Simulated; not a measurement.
# TiO: field gradients as cell or settings change

Aim: follow the field gradients at the nuclei of TiO through further changes. The cell is a COD entry. Planned: denser k-mesh and wider smearing, since the run found no gap; ions relaxed at fixed cell; a check of algorithm with beta with ndim; functional r2SCAN at the relaxed positions.

Program: an electronic-structure code. Level of theory: DFT, PBE, plane-wave PAW, default files, scalar-relativistic, frozen cores, as far as a step names no other. These are calculated values, not measurements.

**What is known from experiment.**

Monoclinic TiO is a rock-salt derivative in which one sixth of the titanium sites and one sixth of the oxygen sites are vacant in an ordered pattern, so a calculation on the filled rock-salt lattice describes a different structure. The monoxide is known to vary in stoichiometry. The values below were measured on films grown by molecular-beam epitaxy on Al₂O₃ (0001).

Synchrotron X-ray reciprocal-space maps at room temperature give a = 9.22 Å, b = 4.14 Å, c = 5.99 Å and β = 107.57°, reported as agreeing well with the bulk [1], although a is roughly 1 % shorter and c roughly 2 % longer than in the established bulk cell. These axes correspond to the standard setting of C2/m.

During growth at 973 K, the spacing of successive layers along the growth direction shrinks over the first 8 nm and then stays at 2.42 Å [1]. On cooling to room temperature, the same spacing in a 44 nm film gives a mean out-of-plane linear expansion coefficient of (8.3 ± 1) × 10⁻⁶ K⁻¹ [1]; because the film is clamped to its substrate, this need not equal the bulk value.

A Bloch–Grüneisen fit to the resistivity of a 44 nm film between 18 and 140 K, with the exponent left free, yields a Debye temperature of 350 ± 5 K [1]. This is a transport quantity and need not equal the calorimetric one. The film shows weak localization below 18 K, and its resistive superconducting transition sets in at 2.8 K [1].

Sources

[1] "In-situ scattering studies of superconducting vacancy-ordered monoclinic TiO thin films" (2023, arXiv:2305.16973)

This is context; the session makes no direct comparison.

## Step 1: The system as given

It takes space group C2/m (No. 12, monoclinic). Conventional cell: a = 9.340 Å, b = 4.142 Å, c = 5.855 Å, α = 90.00°, β = 107.53°, γ = 90.00°. Around Ti (site symmetry 2/m) lie 4 O at 2.03 to 2.23 Å. Around Ti (site symmetry m) lie 5 O at 1.95 to 2.17 Å. Around Ti (site symmetry m) lie 5 O at 2.07 to 2.11 Å. O (site symmetry m) is surrounded by 5 Ti at 1.95 to 2.23 Å. O (site symmetry m) is surrounded by 5 Ti at 2.03 to 2.17 Å. O (site symmetry 2/m) is surrounded by 4 Ti at 2.04 to 2.07 Å.

As a file:

```
CELL_PARAMETERS angstrom
4.67000 -2.07100 0.00000
4.67000 2.07100 0.00000
-1.76356 0.00000 5.58309
ATOMIC_POSITIONS crystal
Ti 0.00000 0.00000 0.50000
Ti 0.33600 0.33600 0.16400
Ti 0.66400 0.66400 0.83600
Ti 0.34000 0.34000 0.66660
Ti 0.66000 0.66000 0.33340
O 0.18100 0.18100 0.32400
O 0.81900 0.81900 0.67600
O 0.16500 0.16500 0.81900
O 0.83500 0.83500 0.18100
O 0.50000 0.50000 0.00000
```

The earlier run gave: no gap over 0.1 eV on the mesh, largest force 2.024 eV/Å, pressure 2.3 GPa.

Site by site (atoms counted from 1):

| site | atoms | first shell | V_zz (10²¹ V/m²) | η | C_Q (MHz) |
| --- | --- | --- | --- | --- | --- |
| Ti1 | 1 | 4 O at 2.03–2.23 Å | 7.69 | 0.50 | 45.9 (⁴⁹Ti) |
| Ti2 | 2, 3 | 5 O at 1.95–2.17 Å | -2.98 | 0.56 | -17.8 (⁴⁹Ti) |
| Ti4 | 4, 5 | 5 O at 2.07–2.11 Å | -2.77 | 0.42 | -16.6 (⁴⁹Ti) |
| O6 | 6, 7 | 5 Ti at 1.95–2.23 Å | 1.41 | 0.66 | -0.875 (¹⁷O) |
| O8 | 8, 9 | 5 Ti at 2.03–2.17 Å | -0.81 | 0.46 | 0.498 (¹⁷O) |
| O10 | 10 | 4 Ti at 2.04–2.07 Å | -3.71 | 0.42 | 2.29 (¹⁷O) |

V_zz is the principal component of the electric field gradient with the largest magnitude, η = (V_xx − V_yy)/V_zz and C_Q = eQV_zz/h. Quadrupole moments are those of Pyykkö's year-2017 table.

## Step 2: Denser k-mesh and wider smearing, since the run found no gap

Contents of input.yaml:

```yaml
crystal:
  lattice:
    - [4.67, -2.071, 0.0]
    - [4.67, 2.071, 0.0]
    - [-1.7635559969, 0.0, 5.5830901162]
  atoms:
    - { symbol: Ti, position: [0.0, 0.0, 0.5], spin: 2.0 }
    - { symbol: Ti, position: [0.336, 0.336, 0.164], spin: 2.0 }
    - { symbol: Ti, position: [0.664, 0.664, 0.836], spin: 2.0 }
    - { symbol: Ti, position: [0.34, 0.34, 0.6666], spin: 2.0 }
    - { symbol: Ti, position: [0.66, 0.66, 0.3334], spin: 2.0 }
    - { symbol: O, position: [0.181, 0.181, 0.324] }
    - { symbol: O, position: [0.819, 0.819, 0.676] }
    - { symbol: O, position: [0.165, 0.165, 0.819] }
    - { symbol: O, position: [0.835, 0.835, 0.181] }
    - { symbol: O, position: [0.5, 0.5, 0.0] }
magnetization:
  spin_polarized: true
kpoints:
  mp_grid: { grid: [10, 10, 7] }
scf:
  occupations: { method: fermi_dirac, width: 0.05 }
hamiltonian:
  xc: pbe
  pseudopotentials: { kind: paw, frozen_core: stored }
output:
  forces: true
  stress: true
  populations: true
  efg: { quadrupole_moments_barn: { Ti: 0.247, O: -0.02558 } }
  write_density: true
  write_potential: true
  elf: true
  volumetric_format: npy
```

Run with:

```sh
> dft run input.yaml --threads 4 --pin off --max-ram 8192MiB --backend cpu --events-out ev --progress --plain --runs-dir out
```

Standard output:

```text
Warning: RAYON_NUM_THREADS=4 ignored (pool sized by the plan → 4); use --threads N
Engine: dft, x86_64-unknown-linux-gnu
Pseudopotentials: kind: paw
Pseudopotential: Ti, paw, valence charge 12, recommended cutoff 420 eV (normal), Ti.paw
Pseudopotential: O, paw, valence charge 6, recommended cutoff 420 eV (normal), O.paw
Functional definition: PBE
  parameter kappa = 0.804
  parameter beta = 0.06672455060314922
  exchange = pbe_x(kappa = kappa, mu = beta*pi^2/3)
  correlation = pbe_c(beta = beta)
Crystal: 10 atoms, lattice volume = 107.994 Å³
Basis set: ecut = 420 eV, 2097 PW (Γ), exchange–correlation on 72×72×80 points (8 copies of the dense FFT grid, shifted against one another)
Bands: 60, of which v1, the nominal top of the filled ones, is band 45 counted from 1 (44 counted from 0)
Symmetry: 4 space group operations
Space group: C2/m (ITA 12), of the structure as read, at distance tolerance 4.8e-5 Å
Magnetic group: BNS 12.58 (UNI 65), of the structure as read, at distance tolerance 4.8e-5 Å
k-points: 196 of 700
Non-local potential: Ti, projectors of the file, l = 0: 3, l = 1: 2, l = 2: 3, l = 3: 1
Non-local potential: O, projectors of the file, l = 0: 2, l = 1: 2, l = 2: 1
PAW form: soft (Blöchl's): semilocal exchange-correlation on the pseudo side does not see the compensation charge
PAW one-centre angular grid: Ti, 590 points (default); XC on 64 Gauss nodes
PAW one-centre angular grid: O, 110 points (default); XC on 64 Gauss nodes
Initial density: superposition of atomic densities (chi_scale 0.1, normalization cell, long waves kept (reshape's long-wave potential 0.20 eV rms))
Starting moments: Σ|m| = 10 μB on 5 of 10 sites
Initial wavefunctions: pseudopotential atomic-orbital guess
Functional: x = pbe(κ = 0.804, μ = 0.2195149727645171), c = pbe(β = 0.06672455060314922)
SCF iter   1: F=—  HF=-15349.871186 eV  |F-HF|=—  |Δ(HF+E_count)|=         —  Δρ=1.13e-1 (↑8.33e-2 ↓1.13e-1)  dr2=1.91e1  dr2_m=7.51e0  M=0.791 μB ∫|m|=1.593 μB  β_m=0.30  ethr=3.10e-3  ⟨swp⟩=6.4  Hψ=89772  notcnv=0
Mixer restart at iter 1: flushing history
preconditioner: auto → Kerker (q_TF=auto, 2.647 Å⁻¹)  [metal: Δε(μ)=0.002 eV  Ē_g=9.679 eV  σ=0.050 eV  W_gap=0.01  n_scr=36 (ndim 8)  ℏωp=25.3 eV  f_vac=0.000  D(μ)=3.86/eV (n_scr^D=24)]
spin=Collinear: Kerker preconditioning applied to the charge; magnetization (m = ρ↑ − ρ↓) channel mixes plain (no charge-response kernel on spin).
SCF iter   2: F=—  HF=-15350.091508 eV  |F-HF|=—  |Δ(HF+E_count)|=   2.20e-1  Δρ=7.67e-2 (↑6.11e-2 ↓7.67e-2)  dr2=1.01e1  dr2_m=4.02e0  M=0.656 μB ∫|m|=1.244 μB  β_m=0.62  ethr=3.10e-3  ⟨swp⟩=2.7  Hψ=41153  notcnv=0  defer=1540
SCF iter   3: F=—  HF=-15348.309523 eV  |F-HF|=—  |Δ(HF+E_count)|=    1.78e0  Δρ=2.08e-2 (↑1.29e-2 ↓2.08e-2)  dr2=2.65e0  dr2_m=9.06e-2  M=0.178 μB ∫|m|=0.363 μB  β_m=0.64  ethr=3.10e-3  ⟨swp⟩=3.0  Hψ=40818  notcnv=0  defer=1502
SCF iter   4: F=—  HF=-15347.906313 eV  |F-HF|=—  |Δ(HF+E_count)|=   4.03e-1  Δρ=7.95e-3 (↑7.95e-3 ↓7.17e-3)  dr2=5.95e-1  dr2_m=9.69e-3  M=0.015 μB ∫|m|=0.116 μB  β_m=0.82  ethr=2.94e-3  ⟨swp⟩=2.3  Hψ=33830  notcnv=0  defer=1436
SCF iter   5: F=—  HF=-15347.854465 eV  |F-HF|=—  |Δ(HF+E_count)|=   5.18e-2  Δρ=5.37e-3 (↑5.21e-3 ↓5.37e-3)  dr2=1.65e-1  dr2_m=4.30e-4  M=-0.007 μB ∫|m|=0.022 μB  β_m=0.77  ethr=6.61e-4  ⟨swp⟩=2.9  Hψ=40185  notcnv=0  defer=1377
SCF iter   6: F=—  HF=-15347.825289 eV  |F-HF|=—  |Δ(HF+E_count)|=   2.92e-2  Δρ=2.53e-3 (↑2.53e-3 ↓2.19e-3)  dr2=3.28e-2  dr2_m=1.05e-4  M=-0.011 μB ∫|m|=0.018 μB  β_m=0.89  ethr=1.83e-4  ⟨swp⟩=2.3  Hψ=38787  notcnv=0  defer=1336
SCF iter   7: F=—  HF=-15347.840280 eV  |F-HF|=—  |Δ(HF+E_count)|=   1.50e-2  Δρ=1.09e-3 (↑1.09e-3 ↓1.03e-3)  dr2=1.21e-2  dr2_m=4.25e-5  M=-0.006 μB ∫|m|=0.011 μB  β_m=0.94  ethr=3.64e-5  ⟨swp⟩=2.0  Hψ=39121  notcnv=0  defer=1339
SCF iter   8: F=—  HF=-15347.840879 eV  |F-HF|=—  |Δ(HF+E_count)|=   5.98e-4  Δρ=6.39e-4 (↑6.33e-4 ↓6.39e-4)  dr2=2.59e-3  dr2_m=1.17e-5  M=-0.007 μB ∫|m|=0.009 μB  β_m=0.95  ethr=1.34e-5  ⟨swp⟩=2.0  Hψ=35758  notcnv=0  defer=1339
SCF iter   9: F=—  HF=-15347.841726 eV  |F-HF|=—  |Δ(HF+E_count)|=   8.48e-4  Δρ=2.06e-4 (↑1.99e-4 ↓2.06e-4)  dr2=3.24e-4  dr2_m=4.81e-6  M=-0.004 μB ∫|m|=0.005 μB  β_m=0.98  ethr=2.88e-6  ⟨swp⟩=2.0  Hψ=41923  notcnv=0  defer=1339
SCF iter  10: F=—  HF=-15347.841931 eV  |F-HF|=—  |Δ(HF+E_count)|=   2.05e-4  Δρ=1.70e-4 (↑1.70e-4 ↓1.64e-4)  dr2=1.98e-4  dr2_m=5.61e-7  M=-0.001 μB ∫|m|=0.002 μB  β_m=0.93  ethr=3.60e-7  ⟨swp⟩=2.0  Hψ=39687  notcnv=0  defer=1339
SCF iter  11: F=—  HF=-15347.841940 eV  |F-HF|=—  |Δ(HF+E_count)|=   9.32e-6  Δρ=4.96e-5 (↑4.96e-5 ↓4.91e-5)  dr2=8.04e-6  dr2_m=1.11e-7  M=-0.000 μB ∫|m|=0.001 μB  β_m=0.87  ethr=2.20e-7  ⟨swp⟩=2.0  Hψ=31377  notcnv=0  defer=1339
SCF iter  12: F=—  HF=-15347.842003 eV  |F-HF|=—  |Δ(HF+E_count)|=   6.33e-5  Δρ=2.64e-5 (↑2.64e-5 ↓2.59e-5)  dr2=3.30e-6  dr2_m=2.39e-8  M=0.000 μB ∫|m|=0.000 μB  β_m=0.83  ethr=8.93e-9  ⟨swp⟩=2.0  Hψ=39298  notcnv=0  defer=1339
SCF iter  13: F=—  HF=-15347.842004 eV  |F-HF|=—  |Δ(HF+E_count)|=   7.79e-7  Δρ=9.24e-6 (↑9.24e-6 ↓7.96e-6)  dr2=3.97e-7  dr2_m=4.74e-9  M=-0.000 μB ∫|m|=0.000 μB  β_m=0.92  ethr=3.67e-9  ⟨swp⟩=2.0  Hψ=31367  notcnv=0  defer=1339
SCF iter  14: F=—  HF=-15347.842004 eV  |F-HF|=—  |Δ(HF+E_count)|=   7.84e-8  Δρ=6.14e-6 (↑5.28e-6 ↓6.14e-6)  dr2=1.27e-7  dr2_m=3.46e-10  M=-0.000 μB ∫|m|=0.000 μB  β_m=0.77  ethr=4.41e-10  ⟨swp⟩=2.2  Hψ=35752  notcnv=0  defer=1339
SCF iter  15: F=—  HF=-15347.842004 eV  |F-HF|=—  |Δ(HF+E_count)|=   2.08e-8  Δρ=1.89e-6 (↑1.45e-6 ↓1.89e-6)  dr2=1.81e-8  dr2_m=1.63e-10  M=-0.000 μB ∫|m|=0.000 μB  β_m=0.88  ethr=1.41e-10  ⟨swp⟩=2.0  Hψ=31834  notcnv=0  defer=1339
SCF iter  16: F=—  HF=-15347.842004 eV  |F-HF|=—  |Δ(HF+E_count)|=   7.11e-9  Δρ=8.59e-7 (↑8.45e-7 ↓8.59e-7)  dr2=3.55e-9  dr2_m=8.15e-12  M=-0.000 μB ∫|m|=0.000 μB  β_m=0.90  ethr=2.01e-11  ⟨swp⟩=2.0  Hψ=36265  notcnv=0  defer=1339
SCF iter  17: F=-15347.842004 eV  HF=-15347.842004 eV  |F-HF|=4.97e-9  |Δ(HF+E_count)|=   2.30e-9  Δρ=7.92e-7 (↑7.80e-7 ↓7.92e-7)  dr2=5.52e-9  dr2_m=1.58e-12  M=-0.000 μB ∫|m|=0.000 μB  ethr=3.95e-12  ⟨swp⟩=13.6  Hψ=139287  notcnv=0
SCF 1 converged in 17 iterations: F = -15347.842004 eV  dr2 = 5.52e-9
WARN: the starting moments were not kept: the SCF closed with an absolute magnetisation of 3.2e-6 μB, where they sum to 10 μB in size (5 sites). That is at most 0.1 of that sum. Measured as dr2_m measures the in/out step, that magnetisation stands 1.1e-12 eV from none, at or under the dr2_threshold of 1.0e-7 eV: it is no larger than a step whose dr2_m would equal this threshold. The system may hold no moment; this SCF shows only that its start led to no more than that. To try another start: raise the starting moments (crystal.atoms[].spin, magnetization.per_species, magnetization.initial_magnetization, or on a non-collinear deck that types none of these the spinor_matrix: blocks that start its atoms; where the total moment is fixed, keep their sum and leave initial_magnetization as it is; typed ones take the place of any that the run laid by itself, positive ones on a crystal's lanthanoids without a Hubbard term where scf.initial_density.shell_occupations: [] is typed) or, if the notice of its spin-set hold's release reads "site moments contracting" or "site moments show no strong build", lengthen the hold (scf.mixing.spin_hold: { on: { confirm: 4 } }). Each may lead to a state that holds a moment. A second SCF, from the converged charge density, with the starting moments and any scf.initial_density.shell_occupations laid on it anew, would have followed, and was not run: the deck does not ask for one (magnetization.retry_lost_moments is false, the default). To let it run, set magnetization.retry_lost_moments: true and run the deck again, where that key's refused combinations let it; where memory then withholds it, that run's warning says so.
SCF converged after 17 iterations
Magnetization: -0.0000 μB (45.0000 up, 45.0000 down)
Absolute magnetization: 0.0000 μB (∫|ρ↑−ρ↓|, with the PAW one-centre terms)
Spin contamination: 0.0000 ħ² per cell (⟨S²⟩ above its minimum at these occupations)
Per-site moments (μB) at R_I (Å): [(-6.031915786870871e-7, 0.8382476932789342), (2.2171857202944818e-8, 0.803096453966284), (2.2171857091789515e-8, 0.8030964539662833), (-5.132721026612267e-7, 0.8540278745881591), (-5.132721028314311e-7, 0.8540278745881591), (9.294136347005545e-8, 0.803096453966284), (9.294136336278648e-8, 0.8030964539662833), (5.7883105736267944e-8, 0.8382476932789342), (5.788310561191185e-8, 0.8382476932789344), (-8.006883630386508e-8, 0.8407669020295648)]
Free energy (F): -15347.842004 eV
Harris-Foulkes:  -15347.842004 eV  (|F-HF|=4.97e-9)
Internal energy: -15347.800390 eV  (E = F + TS)
E sigma→0 (E₀):  -15347.821197 eV
Entropy (-TS):   -0.041614 eV (-4.161 meV/atom)
Fermi energy:    14.631923 eV
--- Per-component energies (eV) ---
  E_band       = -683.205693
  E_kinetic    = 2253.660683
  E_local      = -5453.594624  (includes V_loc(G=0)·N_el)
  E_nonlocal   = 277.830949
  E_hartree    = 2180.487207
  E_xc         = -862.619720
  E_vxc        = -1089.556823  (∫ρ·V_xc dr)
  E_paw        = -6028.726601  (= ΣΔE_a)
  E_vpaw       = -1032.532776  (= ΣTr[D̂ρ^β])
  E_aug_tail   = 0.012812  (compensation charges beyond the density's cutoff)
  E_ewald      = -7714.851097
  E_smearing   = -0.041614  (= −TS)
  E_closure    = 0.000000  (closes the sum)
  Σ components = -15347.842004   (vs F -15347.842004, Δ=0.00e0)
--- Forces (eV/Å), atoms counted from 1 ---
  atom   1  Ti    -0.00000000     0.00000000     0.00000000
  atom   2  Ti     1.09698864    -0.00000000    -0.31000022
  atom   3  Ti    -1.09698864     0.00000000     0.31000022
  atom   4  Ti     0.88673992     0.00000000     0.39783708
  atom   5  Ti    -0.88673992    -0.00000000    -0.39783708
  atom   6  O     -1.80427935     0.00000000     0.93303734
  atom   7  O      1.80427935    -0.00000000    -0.93303734
  atom   8  O      0.11970506     0.00000000     0.73142428
  atom   9  O     -0.11970506    -0.00000000    -0.73142428
  atom  10  O      0.00000000     0.00000000     0.00000000
  max |Σ_I F_I| component: 2.22e-16 eV/Å
--- Stress (GPa, compression-positive) ---
        2.066091      -0.000000      -1.519784
       -0.000000       4.568983       0.000000
       -1.519784       0.000000       0.280416
  P = ⅓ Tr σ = 2.3052 GPa (23.052 kbar)
--- PAW observables at the nuclei: V_zz in 10²¹ V/m², potentials from the cell's mean, atoms counted from 1 ---
  atom   1  Ti V_zz =    +7.644354   η = 0.5049   by run symmetry: allowed   C_q = +45.6554 MHz
            electrostatic potential = -2531.957907 V   contact ρ = 56782.805359 e/Å³   contact ρ_s (e/Å³): all electrons -0.000002, valence -0.000003
  atom   2  Ti V_zz =    -2.993899   η = 0.5436   by run symmetry: allowed   C_q = -17.8809 MHz
            electrostatic potential = -2531.562264 V   contact ρ = 56782.929224 e/Å³   contact ρ_s (e/Å³): all electrons -0.000001, valence -0.000001
  atom   3  Ti V_zz =    -2.993899   η = 0.5436   by run symmetry: allowed   C_q = -17.8809 MHz
            electrostatic potential = -2531.562264 V   contact ρ = 56782.929224 e/Å³   contact ρ_s (e/Å³): all electrons -0.000001, valence -0.000001
  atom   4  Ti V_zz =    -2.756633   η = 0.4164   by run symmetry: allowed   C_q = -16.4638 MHz
            electrostatic potential = -2531.671214 V   contact ρ = 56782.375696 e/Å³   contact ρ_s (e/Å³): all electrons +0.000000, valence -0.000001
  atom   5  Ti V_zz =    -2.756633   η = 0.4164   by run symmetry: allowed   C_q = -16.4638 MHz
            electrostatic potential = -2531.671214 V   contact ρ = 56782.375696 e/Å³   contact ρ_s (e/Å³): all electrons +0.000000, valence -0.000001
  atom   6  O  V_zz =    +1.397477   η = 0.6607   by run symmetry: allowed   C_q = -0.8644 MHz
            electrostatic potential = -626.610578 V   contact ρ = 2156.615452 e/Å³   contact ρ_s (e/Å³): all electrons +0.000001, valence +0.000002
  atom   7  O  V_zz =    +1.397477   η = 0.6607   by run symmetry: allowed   C_q = -0.8644 MHz
            electrostatic potential = -626.610578 V   contact ρ = 2156.615452 e/Å³   contact ρ_s (e/Å³): all electrons +0.000001, valence +0.000002
  atom   8  O  V_zz =    -0.798595   η = 0.4716   by run symmetry: allowed   C_q = +0.4939 MHz
            electrostatic potential = -626.595217 V   contact ρ = 2156.678078 e/Å³   contact ρ_s (e/Å³): all electrons +0.000001, valence +0.000001
  atom   9  O  V_zz =    -0.798595   η = 0.4716   by run symmetry: allowed   C_q = +0.4939 MHz
            electrostatic potential = -626.595217 V   contact ρ = 2156.678078 e/Å³   contact ρ_s (e/Å³): all electrons +0.000001, valence +0.000001
  atom  10  O  V_zz =    -3.742148   η = 0.4173   by run symmetry: allowed   C_q = +2.3146 MHz
            electrostatic potential = -627.288792 V   contact ρ = 2156.849789 e/Å³   contact ρ_s (e/Å³): all electrons -0.000001, valence -0.000001
--- Band table (eV; the first three rows and the last of 392) ---
  k-point 0 ↑: bands = ["-43.1218", "-43.0649", "-42.9377", "-42.9138", "-42.5072", "-19.7707", "-19.7122", "-19.6306", "-19.4593", "-19.4279", "-19.3574", "-19.3387", "-19.3374", "-19.2860", "-19.2629", "-19.0745", "-18.9601", "-18.9472", "-18.8555", "-18.4091", "-6.6296", "-5.9437", "-5.9135", "-5.7685", "-4.7834", "6.9156", "7.2691", "7.3686", "7.4319", "7.4924", "7.9985", "8.0587", "8.1998", "8.7368", "8.8160", "8.8856", "9.2282", "9.8651", "10.0354", "10.3730", "11.7408", "12.4038", "14.1112", "14.1513", "14.3880", "14.4576", "14.8162", "15.4074", "15.6149", "15.7430", "15.7893", "15.9966", "16.2574", "16.5067", "16.6553", "16.8231", "16.9056", "16.9327", "17.0676", "17.2676"]
[... 3 lines left out ...]
--- Löwdin populations: 10 sites ---
  site symbol       q [e]    m [muB]
     0     Ti     11.3877    -0.0000
     1     Ti     11.1825     0.0000
     2     Ti     11.1825     0.0000
     3     Ti     11.2240    -0.0000
     4     Ti     11.2240    -0.0000
     5      O      6.6637     0.0000
     6      O      6.6637     0.0000
     7      O      6.6697     0.0000
     8      O      6.6697     0.0000
     9      O      6.6850    -0.0000
  spilling = 0.004972 (of n_electrons = 90.000000)
```

Run time: 43 s. Hardware: 4 threads of Intel Xeon 6975P-C (Granite Rapids), shared host; peak memory 1.8 GiB.

State: no gap over 0.1 eV on the mesh, largest force 2.031 eV/Å, pressure 2.3 GPa.

What changed since step 1 (V_zz in 10²¹ V/m²):

```csv
site,atoms,"V_zz, step 1","V_zz, step 2","η, step 1","η, step 2"
Ti1,1,7.69,7.64,0.50,0.50
Ti2,"2, 3",-2.98,-2.99,0.56,0.54
Ti4,"4, 5",-2.77,-2.76,0.42,0.42
O6,"6, 7",1.41,1.40,0.66,0.66
O8,"8, 9",-0.81,-0.80,0.46,0.47
O10,10,-3.71,-3.74,0.42,0.42
```

The sizes of the gradients above 0.15 moved by 0.7 % in the median, 1.2 % at the site that moves most (small gradients counted from 0.15; O6, 1.415 to 1.397). With rigid cores the core electrons don't respond to the crystal's field.

The maps below are laid out on this run's own conventional cell (a, b, c = 9.340, 4.142, 5.855 Å).

Density in a lattice plane of the grid's cell (edges 9.34 and 5.85 Å, at 0.000 of the third edge), which holds Ti and O.

Ten even steps from '0' (0.01 e/Å³) to '9' (10.20 e/Å³):
```
000022000002310254100000
000474000000001796100000
000341015510001451024200
000000069810000000167200
541000045200000000122001
971000000000000000000017
510022100000000254000014
000276100000001896000000
000242015410001551014300
000000169710000000047400
000000145201320000022000
000000000004740000000000
```
Columns run along the first of these edges and rows up along the second, over one cell in 24 and 12 even steps from the bottom left corner. Atoms in the plane (fractional): Ti at (1.00, 0.50), Ti at (0.34, 0.16), Ti at (0.66, 0.84), Ti at (0.34, 0.67), Ti at (0.66, 0.33), O at (0.18, 0.32), O at (0.82, 0.68), O at (0.16, 0.82), O at (0.84, 0.18), O at (0.50, 0.00).

ELF in the same plane.

Values, 8 rows by 12 columns:
```
0.01 0.67 0.63 0.74 0.11 0.45 0.76 0.23 0.14 0.45 0.27 0.21
0.04 0.78 0.70 0.25 0.58 0.47 0.24 0.42 0.59 0.36 0.74 0.72
0.48 0.17 0.27 0.42 0.16 0.29 0.45 0.23 0.13 0.81 0.66 0.25
0.00 0.39 0.33 0.16 0.17 0.31 0.54 0.31 0.17 0.16 0.33 0.39
0.48 0.25 0.66 0.81 0.13 0.23 0.45 0.29 0.16 0.42 0.27 0.17
0.04 0.72 0.74 0.36 0.59 0.42 0.24 0.47 0.58 0.25 0.70 0.78
0.01 0.21 0.27 0.45 0.14 0.23 0.76 0.45 0.11 0.74 0.63 0.67
0.00 0.03 0.40 0.10 0.18 0.74 0.22 0.74 0.18 0.10 0.40 0.03
```
Columns run along the first of these edges and rows up along the second, over one cell in 12 and 8 even steps from the bottom left corner. Atoms in the plane (fractional): Ti at (1.00, 0.50), Ti at (0.34, 0.16), Ti at (0.66, 0.84), Ti at (0.34, 0.67), Ti at (0.66, 0.33), O at (0.18, 0.32), O at (0.82, 0.68), O at (0.16, 0.82), O at (0.84, 0.18), O at (0.50, 0.00).

Both are smooth fields of the valence electrons: close to the nuclei they are not physical.

The highest ELF values outside the cores: 0.83 in the shell around O, 0.6 Å from O; 0.83 beside O, off the lines to its neighbours, 0.7 Å from O; 0.57 between the atoms, 1.6 Å from Ti.

(Part 1 of 4 ends here.)
